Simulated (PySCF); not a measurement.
# As2 (SMILES [As]#[As]): r2SCAN/STO-3G

What is the vertical singlet–triplet gap of As2 at r2SCAN/STO-3G? Input form: a Python script.

The results are computed with PySCF 2.14.0.

8 further runs of the same task are left out: 2 that didn't finish, 6 set aside as unsound or not needed.

## Step 1: The molecule

As2: 2 atoms, total charge 0, spin state singlet. As SMILES, `[As]#[As]`. The shape is that of a PBE0-D4/def2-TZVP optimisation.

Bond lengths: As1–As2 2.089 Å.

## Step 2: A single-point energy at r2SCAN/STO-3G

The input, input.xyz:

```xyz
2

As     0.000000     0.000000     0.002480
As     0.000000     0.000000     2.091490
```

The input, input.py:

```python
# As2
from pyscf import gto, dft

mol = gto.M(
    atom='input.xyz',
    verbose=4,
    basis='sto-3g',
    max_memory=1860,
)

calc0 = dft.RKS(mol)
calc0.xc = 'r2scan'
calc0.conv_tol = 1e-10
calc0.grids.level = 5
calc0.kernel()
if not calc0.converged:
    calc0 = calc0.newton().run(calc0.mo_coeff, calc0.mo_occ)

energy = calc0.e_tot
print('E(%s) = %.9f' % ('R2SCAN', energy))
```

On the command line:

```
$ OMP_NUM_THREADS=1 python input.py
```

Output:

```text
PySCF version 2.14.0

[INPUT] num. atoms = 2
[INPUT] num. electrons = 66
[INPUT] charge = 0
[INPUT] spin (= nelec alpha-beta = 2S) = 0
[INPUT] symmetry False subgroup None
[INPUT] Mole.unit = angstrom
[INPUT] Symbol           X                Y                Z      unit          X                Y                Z       unit  Magmom
[INPUT]  1 As     0.000000000000   0.000000000000   0.002480000000 AA    0.000000000000   0.000000000000   0.004686520789 Bohr   0.0
[INPUT]  2 As     0.000000000000   0.000000000000   2.091490000000 AA    0.000000000000   0.000000000000   3.952343292267 Bohr   0.0

nuclear repulsion = 275.859848776157
number of shells = 16
number of NR pGTOs = 108
number of NR cGTOs = 36
basis = sto-3g
ecp = {}

******** <class 'pyscf.dft.rks.RKS'> ********
method = RKS
initial guess = minao
damping factor = 0
level_shift factor = 0
DIIS = <class 'pyscf.scf.diis.CDIIS'>
diis_start_cycle = 1
diis_space = 8
diis_damp = 0
SCF conv_tol = 1e-10
SCF conv_tol_grad = None
SCF max_cycles = 50
direct_scf = True
direct_scf_tol = 1e-13
XC library pyscf.dft.libxc version 7.0.0
    S. Lehtola, C. Steigemann, M. J.T. Oliveira, and M. A.L. Marques.,  SoftwareX 7, 1–5 (2018)
XC functionals = r2scan
    J. W. Furness, A. D. Kaplan, J. Ning, J. P. Perdew, and J. Sun.,  J. Phys. Chem. Lett. 11, 8208-8215 (2020)
    J. W. Furness, A. D. Kaplan, J. Ning, J. P. Perdew, and J. Sun.,  J. Phys. Chem. Lett. 11, 9248-9248 (2020)
    J. W. Furness, A. D. Kaplan, J. Ning, J. P. Perdew, and J. Sun.,  J. Phys. Chem. Lett. 11, 8208-8215 (2020)
    J. W. Furness, A. D. Kaplan, J. Ning, J. P. Perdew, and J. Sun.,  J. Phys. Chem. Lett. 11, 9248-9248 (2020)
radial grids:
    Treutler-Ahlrichs [JCP 102, 346 (1995); DOI:10.1063/1.469408] (M4) radial grids

becke partition: Becke, JCP 88, 2547 (1988); DOI:10.1063/1.454033
pruning grids: <function nwchem_prune>
grids dens level: 5
symmetrized grids: False
atomic radii adjust function: <function treutler_atomic_radii_adjust>
small_rho_cutoff = 0
Set gradient conv threshold to 1e-05
Initial guess from minao.
tot grids = 89472
init E= -4416.09759526767
  HOMO = -0.639192682618422  LUMO = -0.493443998468973  gap/eV = 3.96602
cycle= 1 E= -4421.32278819917  delta_E= -5.23  |g|= 0.259  |ddm|= 2.36
  HOMO = -0.138587773998685  LUMO = 0.011805279014075  gap/eV = 4.09240
cycle= 2 E= -4421.336351833  delta_E= -0.0136  |g|= 0.0254  |ddm|= 0.428
  HOMO = -0.142901803224472  LUMO = 0.00544392275072692  gap/eV = 4.03669
cycle= 3 E= -4421.33659927735  delta_E= -0.000247  |g|= 0.00155  |ddm|= 0.0636
  HOMO = -0.142710755783575  LUMO = 0.00591127124372682  gap/eV = 4.04421
cycle= 4 E= -4421.33660054211  delta_E= -1.26e-06  |g|= 8.55e-05  |ddm|= 0.00522
  HOMO = -0.142697067448012  LUMO = 0.00590678178111196  gap/eV = 4.04372
cycle= 5 E= -4421.33660054595  delta_E= -3.84e-09  |g|= 1.32e-06  |ddm|= 0.000311
  HOMO = -0.142696751979593  LUMO = 0.00590710623949654  gap/eV = 4.04372
cycle= 6 E= -4421.33660054595  delta_E= 9.09e-13  |g|= 1.35e-09  |ddm|= 2.45e-06
  HOMO = -0.142696752295053  LUMO = 0.00590710591344745  gap/eV = 4.04372
Extra cycle  E= -4421.33660054594  delta_E= 1.82e-12  |g|= 9.94e-10  |ddm|= 2.93e-09
converged SCF energy = -4421.33660054594
E(R2SCAN) = -4421.336600546
```

Run time: 3.3 s. Hardware: 1 thread of Arm Neoverse V2, shared host; peak memory 0.24 GiB.

## Step 3: The triplet at the same level

The input, run.py:

```python
from pyscf import gto, dft

mol = gto.M(
    atom='''
As     0.000000     0.000000     0.002480
As     0.000000     0.000000     2.091490
''',
    max_memory=1860,
    spin=2,
    charge=0,
    verbose=4,
    basis='sto-3g',
)

ks = dft.UKS(mol)
ks.xc = 'r2scan'
ks.grids.level = 5
ks.conv_tol = 1e-10
ks.kernel()
if not ks.converged:
    ks = ks.newton().run(ks.mo_coeff, ks.mo_occ)

e_final = ks.e_tot
print('E = %.10f Eh' % e_final)
```

On the command line:

```
$ OMP_NUM_THREADS=1 python run.py
```

Output:

```text
PySCF version 2.14.0

[INPUT] num. atoms = 2
[INPUT] num. electrons = 66
[INPUT] charge = 0
[INPUT] spin (= nelec alpha-beta = 2S) = 2
[INPUT] symmetry False subgroup None
[INPUT] Mole.unit = angstrom
[INPUT] Symbol           X                Y                Z      unit          X                Y                Z       unit  Magmom
[INPUT]  1 As     0.000000000000   0.000000000000   0.002480000000 AA    0.000000000000   0.000000000000   0.004686520789 Bohr   0.0
[INPUT]  2 As     0.000000000000   0.000000000000   2.091490000000 AA    0.000000000000   0.000000000000   3.952343292267 Bohr   0.0

nuclear repulsion = 275.859848776157
number of shells = 16
number of NR pGTOs = 108
number of NR cGTOs = 36
basis = sto-3g
ecp = {}

[... 35 lines left out ...]
[... the frontier-level lines of each cycle are left out ...]
[... 1 line left out ...]
[... 1 line left out ...]
[... 5 lines left out ...]
[... 5 lines left out ...]
[... 5 lines left out ...]
[... 5 lines left out ...]
[... 5 lines left out ...]
[... 5 lines left out ...]
[... 5 lines left out ...]
[... 5 lines left out ...]

cycle= 9 E= -4421.23120351381  delta_E= -0.000987  |g|= 0.00529  |ddm|= 0.397


cycle= 10 E= -4421.23166453554  delta_E= -0.000461  |g|= 0.000545  |ddm|= 0.159


cycle= 11 E= -4421.23166936188  delta_E= -4.83e-06  |g|= 6.69e-05  |ddm|= 0.0132


cycle= 12 E= -4421.2316694356  delta_E= -7.37e-08  |g|= 8.69e-07  |ddm|= 0.0019


cycle= 13 E= -4421.23166943563  delta_E= -3.64e-11  |g|= 6.13e-07  |ddm|= 5.19e-05


Extra cycle  E= -4421.23166943565  delta_E= -1.46e-11  |g|= 5.77e-07  |ddm|= 2.1e-05
converged SCF energy = -4421.23166943565  <S^2> = 2.0012567  2S+1 = 3.0008377
E = -4421.2316694356 Eh
```

Wall time 9.3 s (1 thread of Arm Neoverse V2, shared host); peak memory 0.24 GiB.

## Step 4: Outcome

Level: r2SCAN/STO-3G.

| quantity | value |
| --- | --- |
| singlet: total energy | -4421.33660 Eh |
| singlet: dipole moment | 0.00 D |
| singlet: HOMO energy | -3.88 eV |
| singlet: LUMO energy | 0.16 eV |
| singlet: HOMO–LUMO gap | 4.04 eV |
| triplet: total energy | -4421.23167 Eh |
| triplet: dipole moment | 0.00 D |
| triplet: HOMO energy (highest over α and β) | -1.02 eV |
| triplet: ⟨S²⟩ | 2.001 |
| vertical energy of the triplet above the singlet | 2.855 eV |

At this shape the triplet lies 2.86 eV (66 kcal/mol) above the singlet. In a minimal basis such a difference can be off by several eV, whatever the method.
